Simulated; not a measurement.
## V3Os, space group Fm-3m: a single point from a YAML input, step by step

Computed with the Python package of the program (0.2.0).

The script reads `v3os.yaml`:
```yaml
crystal:
  lattice:
    - [0.0, 2.985614, 2.985614]
    - [2.985614, 0.0, 2.985614]
    - [2.985614, 2.985614, 0.0]
  atoms:
    - { symbol: V, position: [0.25, 0.25, 0.25], spin: 1.5 }
    - { symbol: V, position: [0.75, 0.75, 0.75], spin: 1.5 }
    - { symbol: V, position: [0.5, 0.5, 0.5], spin: 1.5 }
    - { symbol: Os, position: [0.0, 0.0, 0.0] }
magnetization:
  spin_polarized: true
kpoints:
  mp_grid: { grid: [7, 7, 7] }
hamiltonian:
  xc: pbesol
scf:
  occupations: { method: gaussian, width: 0.1 }
basis:
  ecutwfc: 510
output:
  forces: true
  stress: true
```

Run as a notebook:

```python
import json

import dft as az
import pandas as pd
```

```python
res = az.Session.from_deck("v3os.yaml").plan(threads=1).execute()
data = res.report

[(site.symbol, site.position_frac.round(4).tolist()) for site in res.lattice.sites]
```

    RunWarning: the starting moments were not kept: the SCF closed with an absolute magnetisation of 4.4e-6 μB, where they sum to 4.5 μB in size (3 sites). That is at most 0.1 of that sum. Measured as dr2_m measures the in/out step, that magnetisation stands [...]
    [(<Element.V: 'V'>, [0.25, 0.25, 0.25]), (<Element.V: 'V'>, [0.75, 0.75, 0.75]),
     (<Element.V: 'V'>, [0.5, 0.5, 0.5]), (<Element.OS: 'Os'>, [0.0, 0.0, 0.0])]

```python
data["free_energy_ev"]
```

    -19908.345858397566

```python
n_atoms = len(data["lattice"]["sites"])
print("F =", round(data["free_energy_ev"], 4), "eV for", n_atoms, "atoms")
print("E(sigma -> 0) =", round(data["energy_sigma0_ev"], 4), "eV, TS =", round(data["entropy_ts_ev"], 5), "eV")
print("closed by", data["closed_by"], "after", data["n_iterations"], "iterations")
```

    F = -19908.3459 eV for 4 atoms
    E(sigma -> 0) = -19908.3402 eV, TS = 0.01136 eV
    closed by deck_thresholds after 14 iterations

```python
# forces, one row an atom
table = pd.DataFrame(data["forces_ev_ang"], columns=["fx", "fy", "fz"])
table.insert(0, "atom", [site["symbol"] for site in data["lattice"]["sites"]])
table.round(4)
```

      atom   fx   fy   fz
    0    V -0.0  0.0 -0.0
    1    V -0.0 -0.0 -0.0
    2    V  0.0 -0.0  0.0
    3   Os -0.0 -0.0 -0.0

```python
print(f"net moment {data['magnetization_mub']:.3f} muB, absolute {data['absolute_magnetization_mub']:.3f} muB")
for index, (site, m) in enumerate(zip(res.lattice.sites, data["site_moments_mub"])):
    print(f"  {index:2d} {site.symbol:2s} {m:7.3f}")
```

    net moment -0.000 muB, absolute 0.000 muB
       0 V    0.000
       1 V    0.000
       2 V   -0.000
       3 Os   0.000

```python
used = data["setup"]
print("cutoffs (eV):", used["ecut_ev"], used["ecutrho_ev"], " FFT grid:", used["fft_dense"])
print("cell volume {:.3f} A^3, {} symmetry operations".format(used["cell_volume_ang3"], used["n_sym_ops"]))
```

    cutoffs (eV): 510.0 2040.0  FFT grid: [32, 32, 32]
    cell volume 53.227 A^3, 48 symmetry operations

```python
keep = ["free_energy_ev", "energy_sigma0_ev", "fermi_energy_ev", "n_iterations", "converged", "magnetization_mub", "n_kpoints"]
with open("v3os.json", "w") as handle:
    json.dump({key: data[key] for key in keep}, handle, indent=1)
```

`v3os.json`, as written:
```json
{
 "free_energy_ev": -19908.345858397566,
 "energy_sigma0_ev": -19908.340177845494,
 "fermi_energy_ev": 19.390477366017667,
 "n_iterations": 14,
 "converged": true,
 "magnetization_mub": -1.362410692706817e-06,
 "n_kpoints": 20
}
```

Reading the output:
- Total energies depend on the potentials; only differences at equal settings carry meaning. A total without «per atom» is that of the cell as typed.
- The SCF didn't keep the moments it started from (some shrank, vanished or turned); what is printed is the state reached.
- The mesh is modest for a metal, so energies can be off by several to tens of meV an atom and pressures by half a GPa or more; differences at equal mesh fare better.
- Spin-orbit coupling, which matters for elements this heavy, is left out.
- At these settings the cell as given stands under about -5 GPa, so it isn't at this functional's equilibrium volume.
- The structure comes from a database of computed cells and needn't be a stable or known phase.
- Warnings are shown shortened and without file and line.
- Timing: 10 s on 1 thread of Arm Neoverse V1 (shared host), peak memory 0.55 GiB.
